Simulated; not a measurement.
# I2 on TaN (100), part 2 of 4

Aim: for TaN, adsorb I2 from several starts and take the binding apart.

DFT PBE+D3(BJ), scalar-relativistic, plane waves, PAW. The steps go on from the part before.

**3. I2, tilted, over a bridge (N-Ta) site**

File input.yaml:

```yaml
crystal:
  lattice:
    - [5.7615861975, 0.0, 0.0]
    - [0.0, 5.8570264691, 0.0]
    - [0.0, 0.0, 24.418222665]
  atoms:
    - { symbol: "N", position: [0.0, 0.75, 0.3276241728] }
    - { symbol: "N", position: [0.0, 0.25, 0.3276241728] }
    - { symbol: "N", position: [0.5, 0.75, 0.3276241728] }
    - { symbol: "N", position: [0.5, 0.25, 0.3276241728] }
    - { symbol: Ta, position: [0.25, 0.0, 0.3622454048] }
    - { symbol: Ta, position: [0.25, 0.5, 0.3622454048] }
    - { symbol: Ta, position: [0.75, 0.0, 0.3622454048] }
    - { symbol: Ta, position: [0.75, 0.5, 0.3622454048] }
    - { symbol: "N", position: [0.0, 0.5, 0.4314878688] }
    - { symbol: "N", position: [0.0, 0.0, 0.4314878688] }
    - { symbol: "N", position: [0.5, 0.5, 0.4314878688] }
    - { symbol: "N", position: [0.5, 0.0, 0.4314878688] }
    - { symbol: Ta, position: [0.25, 0.75, 0.4673840957] }
    - { symbol: Ta, position: [0.25, 0.25, 0.4673840957] }
    - { symbol: Ta, position: [0.75, 0.75, 0.4673840957] }
    - { symbol: Ta, position: [0.75, 0.25, 0.4673840957] }
    - { symbol: "N", position: [0.0, 0.25, 0.5365572377] }
    - { symbol: "N", position: [0.0, 0.75, 0.5365572377] }
    - { symbol: "N", position: [0.5, 0.25, 0.5365572377] }
    - { symbol: "N", position: [0.5, 0.75, 0.5365572377] }
    - { symbol: Ta, position: [0.25, 0.5, 0.5719627201] }
    - { symbol: Ta, position: [0.25, 0.0, 0.5719627201] }
    - { symbol: Ta, position: [0.75, 0.5, 0.5719627201] }
    - { symbol: Ta, position: [0.75, 0.0, 0.5719627201] }
    - { symbol: I, position: [-0.125, 0.125, 0.7390510482] }
    - { symbol: I, position: [-0.4492126648, 0.4621695803, 0.7595480355] }
basis:
  ecutwfc: 420
kpoints:
  mp_grid: { grid: [3, 3, 1] }
hamiltonian:
  xc: pbe
  dispersion: d3bj
scf:
  occupations: { method: gaussian, width: 0.1 }
output:
  forces: true
  eigenvalues: true
  write_density: true
  write_potential: true
  elf: true
  volumetric_format: npy
relax:
  adjacent_minimum: "off"
  f_tol: 0.04
  max_steps: 100
  constraints: [{ sites: [0, 1, 2, 3, 4, 5, 6, 7, 8, 9, 10, 11] }]
efield:
  axis: 3
  dipole_correction: true
  ramp_width: 0.04
```

Run with:

```sh
$ dft run input.yaml --threads 4 --pin off --max-ram 10240MiB --backend cpu --events-out ev --progress --plain --runs-dir out
```

Log:

```text
Warning: RAYON_NUM_THREADS=4 ignored (pool sized by the plan → 4); use --threads N
[... 10 set-up lines as earlier in the session ...]
Crystal: 26 atoms, lattice volume = 824.012 Å³
Basis set: ecut = 420 eV, 16105 PW (Γ), exchange–correlation on 80×80×360 points (8 copies of the dense FFT grid, shifted against one another)
Bands: 151, of which v1, the nominal top of the filled ones, is band 125 counted from 1 (124 counted from 0)
[... 1 set-up line as earlier in the session ...]
Space group: P1 (ITA 1), of the structure as read, at distance tolerance 9.4e-5 Å
k-points: 5 of 9 (time reversal used)
[... 10 set-up lines as earlier in the session ...]
SCF iter   1: F=—  HF=-138845.152962 eV  |F-HF|=—  |Δ(HF+E_count)|=         —  Δρ=1.29e-2  dr2=3.97e1  ethr=1.77e-3  p=-0.205 e·Å  D=-4.50e-2 V/Å  ΔV_dip=1.10 eV  dr2_dipole=2.06e1  V_vac-E_F(+/−)=6.06/4.96 eV  ⟨swp⟩=8.8  Hψ=3787  notcnv=0  defer=3
efield: sawtooth ramp at fractional position 0.0236 (placed from the atoms, in the widest stretch of the axis that holds none; the zero of the levels goes with the place), width 0.0400; the density the first Hamiltonian is built on has a dipole p = -0.205 e·Å; the dipole correction subtracts the counter field D = -4.50e-2 V/Å, which shifts the + side's vacuum level by +1.10 eV against the − side's; the planar-averaged density in the ramp window peaks in size at 1.0e-4 e/Å³
preconditioner: auto → LDOS  [metal: Δε(μ)=0.051 eV  Ē_g=8.550 eV  σ=0.100 eV  W_gap=0.28  n_scr=144 (ndim 8)  ℏωp=15.0 eV  f_vac=0.509  D(μ)=18.24/eV (n_scr^D=110)  β→1.0]
SCF iter   2: F=—  HF=-138843.984780 eV  |F-HF|=—  |Δ(HF+E_count)|=    1.17e0  Δρ=9.82e-3  dr2=8.34e0  ethr=1.77e-3  p=-0.074 e·Å  D=-1.62e-2 V/Å  ΔV_dip=0.40 eV  dr2_dipole=4.33e0  V_vac-E_F(+/−)=5.93/5.54 eV  ⟨swp⟩=2.8  Hψ=1078  notcnv=0  defer=88
SCF iter   3: F=—  HF=-138843.719816 eV  |F-HF|=—  |Δ(HF+E_count)|=   2.65e-1  Δρ=8.58e-3  dr2=1.54e0  ethr=1.77e-3  p=0.117 e·Å  D=2.58e-2 V/Å  ΔV_dip=-0.63 eV  dr2_dipole=4.93e-1  V_vac-E_F(+/−)=5.78/6.41 eV  ⟨swp⟩=2.8  Hψ=1045  notcnv=0  defer=90
SCF iter   4: F=—  HF=-138843.552781 eV  |F-HF|=—  |Δ(HF+E_count)|=   1.67e-1  Δρ=3.26e-3  dr2=3.90e-1  ethr=6.16e-4  p=0.141 e·Å  D=3.09e-2 V/Å  ΔV_dip=-0.76 eV  dr2_dipole=2.70e-2  V_vac-E_F(+/−)=5.59/6.34 eV  ⟨swp⟩=2.4  Hψ=1157  notcnv=0  defer=90
SCF iter   5: F=—  HF=-138843.526399 eV  |F-HF|=—  |Δ(HF+E_count)|=   2.64e-2  Δρ=8.78e-4  dr2=1.32e-2  ethr=1.56e-4  p=0.177 e·Å  D=3.88e-2 V/Å  ΔV_dip=-0.95 eV  dr2_dipole=1.04e-3  V_vac-E_F(+/−)=5.33/6.27 eV  ⟨swp⟩=2.0  Hψ=894  notcnv=0  defer=90
SCF iter   6: F=—  HF=-138843.526969 eV  |F-HF|=—  |Δ(HF+E_count)|=   5.69e-4  Δρ=4.82e-4  dr2=7.79e-3  ethr=5.26e-6  p=0.168 e·Å  D=3.69e-2 V/Å  ΔV_dip=-0.90 eV  dr2_dipole=3.37e-3  V_vac-E_F(+/−)=5.38/6.28 eV  ⟨swp⟩=2.8  Hψ=1148  notcnv=0  defer=89
SCF iter   7: F=—  HF=-138843.526903 eV  |F-HF|=—  |Δ(HF+E_count)|=   6.59e-5  Δρ=2.72e-4  dr2=9.35e-4  ethr=3.12e-6  p=0.175 e·Å  D=3.85e-2 V/Å  ΔV_dip=-0.94 eV  dr2_dipole=9.89e-5  V_vac-E_F(+/−)=5.35/6.29 eV  ⟨swp⟩=2.0  Hψ=938  notcnv=0  defer=89
SCF iter   8: F=—  HF=-138843.527100 eV  |F-HF|=—  |Δ(HF+E_count)|=   1.97e-4  Δρ=1.66e-4  dr2=2.38e-4  ethr=3.74e-7  p=0.175 e·Å  D=3.84e-2 V/Å  ΔV_dip=-0.94 eV  dr2_dipole=1.61e-5  V_vac-E_F(+/−)=5.35/6.29 eV  ⟨swp⟩=2.4  Hψ=1016  notcnv=0  defer=89
SCF iter   9: F=—  HF=-138843.527209 eV  |F-HF|=—  |Δ(HF+E_count)|=   1.09e-4  Δρ=1.14e-4  dr2=1.04e-4  ethr=9.52e-8  p=0.175 e·Å  D=3.84e-2 V/Å  ΔV_dip=-0.94 eV  dr2_dipole=5.96e-7  V_vac-E_F(+/−)=5.35/6.29 eV  ⟨swp⟩=3.0  Hψ=1059  notcnv=0  defer=89
SCF iter  10: F=-138843.527245 eV  HF=-138843.527236 eV  |F-HF|=9.70e-6  |Δ(HF+E_count)|=   2.66e-5  Δρ=4.27e-5  dr2=1.21e-5  ethr=1.60e-8  p=0.175 e·Å  D=3.85e-2 V/Å  ΔV_dip=-0.94 eV  dr2_dipole=1.44e-7  V_vac-E_F(+/−)=5.35/6.29 eV  ⟨swp⟩=29.2  Hψ=9929  notcnv=0
SCF 1 converged in 10 iterations: F = -138843.527245 eV  dr2 = 1.21e-5
relax step   1: F+E_penalty+E_count = -138843.52724522 eV  Δ(F+E_penalty+E_count) = +0.000e0 eV  max|allowed force component| = 4.223e-1 eV/Å  Δτ_max = 0.0000 Å  (10 SCF iters, dr2 threshold 4.00e-5 eV, accepted)
[... from here on, the SCF cycles and remarks between the steps are left out, and one step in 2 is shown ...]
relax step   2: F+E_penalty+E_count = -138843.61620985 eV  Δ(F+E_penalty+E_count) = -8.896e-2 eV  max|allowed force component| = 3.992e-1 eV/Å  Δτ_max = 0.1947 Å  (8 SCF iters, dr2 threshold 1.11e-5 eV, accepted)
relax step   4: F+E_penalty+E_count = -138843.86228645 eV  Δ(F+E_penalty+E_count) = -1.512e-1 eV  max|allowed force component| = 1.123e0 eV/Å  Δτ_max = 0.1951 Å  (6 SCF iters, dr2 threshold 1.00e-4 eV, accepted)
relax step   6: F+E_penalty+E_count = -138844.53193246 eV  Δ(F+E_penalty+E_count) = -4.306e-1 eV  max|allowed force component| = 2.061e0 eV/Å  Δτ_max = 0.1999 Å  (7 SCF iters, dr2 threshold 1.00e-4 eV, accepted)
relax step   8: F+E_penalty+E_count = -138845.34872541 eV  Δ(F+E_penalty+E_count) = -3.742e-1 eV  max|allowed force component| = 1.314e0 eV/Å  Δτ_max = 0.1950 Å  (6 SCF iters, dr2 threshold 1.00e-4 eV, accepted)
relax step  10: F+E_penalty+E_count = -138845.91781180 eV  Δ(F+E_penalty+E_count) = -2.952e-1 eV  max|allowed force component| = 7.327e-1 eV/Å  Δτ_max = 0.1951 Å  (5 SCF iters, dr2 threshold 1.00e-4 eV, accepted)
relax step  12: F+E_penalty+E_count = -138846.56865726 eV  Δ(F+E_penalty+E_count) = -3.337e-1 eV  max|allowed force component| = 7.757e-1 eV/Å  Δτ_max = 0.1928 Å  (6 SCF iters, dr2 threshold 1.00e-4 eV, accepted)
relax step  14: F+E_penalty+E_count = -138847.24785456 eV  Δ(F+E_penalty+E_count) = -3.219e-1 eV  max|allowed force component| = 9.792e-1 eV/Å  Δτ_max = 0.1952 Å  (8 SCF iters, dr2 threshold 1.00e-4 eV, accepted)
relax step  16: F+E_penalty+E_count = -138847.75569003 eV  Δ(F+E_penalty+E_count) = -2.562e-1 eV  max|allowed force component| = 1.234e0 eV/Å  Δτ_max = 0.1950 Å  (8 SCF iters, dr2 threshold 1.00e-4 eV, accepted)
relax step  18: F+E_penalty+E_count = -138848.32248561 eV  Δ(F+E_penalty+E_count) = -2.905e-1 eV  max|allowed force component| = 1.352e0 eV/Å  Δτ_max = 0.1950 Å  (8 SCF iters, dr2 threshold 1.00e-4 eV, accepted)
relax step  20: F+E_penalty+E_count = -138848.84501099 eV  Δ(F+E_penalty+E_count) = -2.416e-1 eV  max|allowed force component| = 8.065e-1 eV/Å  Δτ_max = 0.1957 Å  (8 SCF iters, dr2 threshold 1.00e-4 eV, accepted)
relax step  22: F+E_penalty+E_count = -138849.15413451 eV  Δ(F+E_penalty+E_count) = -1.312e-1 eV  max|allowed force component| = 4.836e-1 eV/Å  Δτ_max = 0.2000 Å  (7 SCF iters, dr2 threshold 1.00e-4 eV, accepted)
relax step  24: F+E_penalty+E_count = -138849.39947679 eV  Δ(F+E_penalty+E_count) = -1.178e-1 eV  max|allowed force component| = 4.531e-1 eV/Å  Δτ_max = 0.1955 Å  (6 SCF iters, dr2 threshold 1.00e-4 eV, accepted)
relax step  26: F+E_penalty+E_count = -138849.55885978 eV  Δ(F+E_penalty+E_count) = -5.665e-2 eV  max|allowed force component| = 1.480e-1 eV/Å  Δτ_max = 0.2000 Å  (5 SCF iters, dr2 threshold 1.00e-4 eV, accepted)
relax step  28: F+E_penalty+E_count = -138849.57127089 eV  Δ(F+E_penalty+E_count) = -3.964e-7 eV  max|allowed force component| = 1.330e-2 eV/Å  Δτ_max = 0.0000 Å  (5 SCF iters, accepted)
WARN: The output density's exchange-correlation potential varies sharply where the density is thin. Do not read a vacuum level from v_tot or v_xc, or from such a field of the output density. On a cell that repeats whose density bears no net charge and no dipole along the vacuum's axis use v_es (v_loc + v_h of the components); under efield.dipole_correction with no amplitude use v_es + v_field, which holds any external_charges[].barrier, or the levels of the report's work_function block, which leave it out; under a non-zero efield.amplitude the vacuum is tilted and has no level; on a cell that repeats and bears such a dipole with no correction it is tilted too, and efield.dipole_correction with no amplitude gives each side of its ramp a level where efield: is served; in a cell that repeats whose density bears a net charge (total_charge, or a fill off its count) it is curved and has none; of a slab under crystal.periodic whose density bears no net charge use v_es, which has a level on each side, short of where the two are joined; of another it falls or rises all the way out and has none; of a slab beside external_charges read slab_vacuum_level instead, which it has where they leave it neutral. The grid or the basis barely resolves most such structure, and the values can differ between equally converged runs; as a rule a tighter scf.convergence.dr2_threshold does not remove it. Where the density itself ripples (under the LDA too) a higher basis.ecutwfc lessens it. The files hold the spikes' plane waves up to the density's cutoff. Files: v_tot_of_output_density and the like, and their columns of v_z.tsv (output.write_potential); v_xc_of_output_density and the like, and their columns of v_comp_z.tsv (output.write_potential_components). Measured: with its Gaussian average of σ = 0.25 Å subtracted twice, the exchange-correlation potential is over 0.1 eV at 71 of the grid points where the equally averaged density (valence and model cores) is under 1e-3 e/Å³, and 0.187 eV at the most among them, at an averaged density of 4.6e-7 e/Å³. The input density's (outcome.potential() and, of a run that writes arrays, v_tot and v_xc) is over 0.1 eV, so measured, at 42 points of its own thin density, 0.184 eV at the most. See output.write_potential in the manual, Limitations
SCF converged after 5 iterations
Free energy (F): -138849.571271 eV
Harris-Foulkes:  -138849.571271 eV  (|F-HF|=1.29e-8)
Internal energy: -138849.541202 eV  (E = F + TS)
E sigma→0 (E₀):  -138849.556236 eV
Entropy (-TS):   -0.030069 eV (-1.156 meV/atom)
Fermi energy:    4.492630 eV
Dipole field:    D = 0.143842 V/Å  (p = 0.655024 e·Å, saw-weighted, corrected)
Work function:   Φ+ = 2.8996 eV   Φ− = 6.4119 eV
Levels:          The Fermi level and band energies are counted from a zero that moves with the ramp; work functions are not
--- Per-component energies (eV) ---
  E_band       = -4832.311389
  E_kinetic    = 6336.269571
  E_local      = -279484.745063  (includes V_loc(G=0)·N_el)
  E_nonlocal   = 535.578651
  E_hartree    = 136888.229303
  E_xc         = -3602.164348
  E_vxc        = -3627.518626  (∫ρ·V_xc dr)
  E_paw        = -111919.038488  (= ΣΔE_a)
  E_vpaw       = -2419.974672  (= ΣTr[D̂ρ^β])
  E_aug_tail   = 0.002491  (compensation charges beyond the density's cutoff)
  E_efield     = 0.047110  (sawtooth field / dipole correction)
  E_vefield    = 51.610422  (∫n·V_field dr)
  E_ewald      = 112405.205598
  E_disp       = -8.926028  (pairwise vdW)
  E_smearing   = -0.030069  (= −TS)
  E_closure    = 0.000000  (closes the sum)
  Σ components = -138849.571271   (vs F -138849.571271, Δ=0.00e0)
--- Forces (eV/Å), atoms counted from 1 ---
  atom   1  N      0.00000883    -0.00040153     2.91312312
  atom   2  N      0.00000981    -0.00024729     2.93292170
  atom   3  N     -0.00001299    -0.00018291     2.93300340
  atom   4  N     -0.00000123    -0.00033003     2.91301293
  atom   5  Ta     0.00015494    -0.00093114    -3.29811921
  atom   6  Ta    -0.00011508    -0.00040818    -3.29827087
  atom   7  Ta    -0.00014258    -0.00093578    -3.29839125
  atom   8  Ta     0.00012700    -0.00038814    -3.29822003
  atom   9  N      0.00015050    -0.00911198     0.37918610
  atom  10  N      0.00015086    -0.00141004     0.37930981
  atom  11  N      0.00002230    -0.00120325     0.37924556
  atom  12  N      0.00002629    -0.00936113     0.37913715
  atom  13  Ta     0.00029259     0.00057542    -0.01330047
  atom  14  Ta     0.00009769    -0.00029462    -0.00886032
  atom  15  Ta    -0.00023870     0.00035752    -0.01297571
  atom  16  Ta     0.00003164    -0.00066966    -0.00862643
  atom  17  N      0.00004261     0.00225896     0.00761496
  atom  18  N     -0.00080141     0.00138555    -0.00842994
  atom  19  N      0.00019883     0.00262223    -0.00868107
  atom  20  N     -0.00005998    -0.00041693     0.00962865
  atom  21  Ta     0.00154761     0.00157120     0.00561184
  atom  22  Ta     0.00162296     0.00214476     0.00209188
  atom  23  Ta    -0.00115622     0.00154587     0.00483526
  atom  24  Ta    -0.00122204     0.00212161     0.00374549
  atom  25  I     -0.00031272     0.00212438     0.00781140
  atom  26  I     -0.00042111     0.00961392     0.00358602
  max |Σ_I F_I| component: 2.88e-5 eV/Å
--- Band table (eV; the first three rows and the last of 5) ---
[... 4 lines left out ...]
--- Relaxed structure (28 steps of the walk, 28 accepted, 0 SCFs on fresh bases) ---
  F+E_penalty+E_count = -138849.57127089 eV   max|allowed force component| = 1.330e-2 eV/Å
  atoms:
    - { symbol: N, position: [0.0, 0.75, 0.32762417279999995] }
    - { symbol: N, position: [0.0, 0.25, 0.32762417279999995] }
    - { symbol: N, position: [0.5, 0.75, 0.32762417279999995] }
    - { symbol: N, position: [0.5, 0.25, 0.32762417279999995] }
    - { symbol: Ta, position: [0.25, 0.0, 0.36224540479999995] }
    - { symbol: Ta, position: [0.25, 0.5, 0.36224540479999995] }
    - { symbol: Ta, position: [0.7499999999999999, 0.0, 0.36224540479999995] }
    - { symbol: Ta, position: [0.7499999999999999, 0.5, 0.36224540479999995] }
    - { symbol: N, position: [0.0, 0.5, 0.4314878687999999] }
    - { symbol: N, position: [0.0, 0.0, 0.4314878687999999] }
    - { symbol: N, position: [0.5, 0.5, 0.4314878687999999] }
    - { symbol: N, position: [0.5, 0.0, 0.4314878687999999] }
    - { symbol: Ta, position: [0.24852190616887856, 0.7499024819951653, 0.46731638861798125] }
    - { symbol: Ta, position: [0.25147850157269985, 0.24989774331898612, 0.46731006990390545] }
    - { symbol: Ta, position: [0.7514833182889361, 0.7499051506681057, 0.46731575922650725] }
    - { symbol: Ta, position: [0.7485219703210496, 0.24990094342803176, 0.46730914569078763] }
    - { symbol: N, position: [3.747767154297486e-6, 0.249672096269447, 0.536316847061533] }
    - { symbol: N, position: [1.4809571811316621e-5, 0.7497259290560122, 0.5365441735006924] }
    - { symbol: N, position: [0.5000004065374971, 0.24970365328181426, 0.5365406366228862] }
    - { symbol: N, position: [0.5000039125534183, 0.7497338797557013, 0.5363197321109404] }
    - { symbol: Ta, position: [0.24994606051786727, 0.4996585915447177, 0.5716363773202294] }
    - { symbol: Ta, position: [0.2500633581539053, -0.0003489617340605354, 0.5716580818589768] }
    - { symbol: Ta, position: [0.7500642421011706, 0.4996579886629798, 0.5716396686554166] }
    - { symbol: Ta, position: [0.7499465054816793, -0.0003466068069457154, 0.5716496423222154] }
    - { symbol: I, position: [2.8595461690378497e-5, 0.24927961196960194, 0.6604520437545677] }
    - { symbol: I, position: [-0.49996501388030073, 0.7487880628157956, 0.6604866569732689] }
```

Wall time 15 min (4 threads of Intel Xeon Platinum 8488C (Sapphire Rapids), shared host); peak memory 2.6 GiB.

Relaxation path:

| step | E - E(step 1) (eV/cell) | largest force component (eV/Å) |
| --- | --- | --- |
| 1 | 0.0000 | 0.4223 |
| 2 | -0.0890 | 0.3992 |
| 3 | -0.1839 | 0.6842 |
| 4 | -0.3350 | 1.1233 |
| 5 | -0.5741 | 1.6844 |
| 6 | -1.0047 | 2.0615 |
| 7 | -1.4473 | 2.0136 |
| 8 | -1.8215 | 1.3137 |
| 9 | -2.0953 | 0.6836 |
| 10 | -2.3906 | 0.7327 |
| 11 | -2.7077 | 0.7595 |
| 12 | -3.0414 | 0.7757 |
| 13 | -3.3987 | 0.8293 |
| 14 | -3.7206 | 0.9792 |
| 15 | -3.9722 | 1.1091 |
| 16 | -4.2284 | 1.2343 |
| 17 | -4.5047 | 1.3408 |
| 18 | -4.7952 | 1.3520 |
| 19 | -5.0762 | 1.1862 |
| 20 | -5.3178 | 0.8065 |
| 21 | -5.4957 | 0.5844 |
| 22 | -5.6269 | 0.4836 |
| 23 | -5.7544 | 0.5211 |
| 24 | -5.8722 | 0.4531 |
| 25 | -5.9750 | 0.3801 |
| 26 | -6.0316 | 0.1480 |
| 27 | -6.0440 | 0.0134 |
| 28 | -6.0440 | 0.0133 |

Step 1 is the start.

From the log: work function 2.90 eV (top face), 6.41 eV (bottom face); dipole along +c 0.655 e·Å per cell.

Plane-averaged electrostatic potential energy of an electron across the slab, counted from the Fermi level:

z (Å), V (eV) and a bar:
```
     2.17       6.41 ##############################
     2.44       6.41 ##############################
     2.98       6.41 ##############################
     3.26       6.41 ##############################
     3.80       6.41 ##############################
     4.07       6.41 ##############################
     4.61       6.41 ##############################
     4.88       6.41 ##############################
     5.43       6.40 ##############################
     5.70       6.40 ##############################
     6.24       6.31 ##############################
     6.51       6.18 ##############################
     7.05       5.03 ############################
     7.33       2.94 ##########################
     7.87      -9.08 ############
     8.14     -14.05 ######
     8.68     -18.07 ##
     8.95     -17.85 ##
     9.50      -7.80 ##############
     9.77      -3.41 ###################
    10.31      -8.49 #############
    10.58     -13.46 #######
    11.12     -18.19 #
    11.40     -19.28 
    11.94     -11.10 ##########
    12.21      -5.62 ################
    12.75      -6.72 ###############
    13.02     -12.05 #########
    13.57     -18.10 ##
    13.84     -19.46 
    14.38     -14.20 ######
    14.65      -8.49 #############
    15.19      -2.72 ###################
    15.46      -3.15 ###################
    16.01      -2.49 ####################
    16.28      -2.47 ####################
    16.82      -1.91 ####################
    17.09       0.14 #######################
    17.64       2.35 #########################
    17.91       2.65 ##########################
    18.45       2.85 ##########################
    18.72       2.87 ##########################
    19.26       2.89 ##########################
    19.53       2.90 ##########################
    20.08       2.90 ##########################
    20.35       2.90 ##########################
    20.89       2.90 ##########################
    21.16       2.90 ##########################
    21.71       2.90 ##########################
    21.98       2.90 ##########################
```

Density in a lattice plane of the grid's cell (edges 5.76 and 24.42 Å, at 0.249 of the third edge), which holds N and Ta and I.

Values in e/Å³, 12 rows by 6 columns:
```
 0.00  0.00  0.00  0.00  0.00  0.00
 0.00  0.00  0.00  0.00  0.00  0.00
 0.02  0.01  0.00  0.00  0.00  0.01
17.21  0.73  0.04  0.01  0.04  0.73
 0.26  0.26  0.25  0.24  0.25  0.26
 0.69  0.95  0.99  0.69  0.99  0.95
 0.13  0.28  0.28  0.13  0.28  0.28
 3.42  0.49  0.50  3.43  0.50  0.49
 0.01  0.00  0.00  0.01  0.00  0.00
 0.00  0.00  0.00  0.00  0.00  0.00
 0.00  0.00  0.00  0.00  0.00  0.00
 0.00  0.00  0.00  0.00  0.00  0.00
```
Columns run along the first of these edges and rows up along the second, over one cell in 6 and 12 even steps from the bottom left corner. Atoms in the plane (fractional): N at (0.00, 0.33), N at (0.50, 0.33), Ta at (0.25, 0.47), Ta at (0.75, 0.47), N at (0.00, 0.54), N at (0.50, 0.54), I at (0.00, 0.66).

ELF in the same plane.

Ten even steps from '0' (0.00) to '9' (0.87):
```
000000
000000
000000
000000
320002
891019
171017
234243
555555
833833
277277
055055
855855
955955
200200
000000
000000
000000
000000
000000
```
Columns run along the first of these edges and rows up along the second, over one cell in 6 and 20 even steps from the bottom left corner. Atoms in the plane (fractional): N at (0.00, 0.33), N at (0.50, 0.33), Ta at (0.25, 0.47), Ta at (0.75, 0.47), N at (0.00, 0.54), N at (0.50, 0.54), I at (0.00, 0.66).

Both are smooth fields of the valence electrons: close to the nuclei they are not physical.

Maxima of ELF outside the ion cores: 0.87 beside N, off the lines to its neighbours, 0.7 Å from N; 0.84 in the shell around N, 0.6 Å from N; 0.82 beside I, off the lines to its neighbours, 1.3 Å from I.

(Continued in part 3 of 4.)
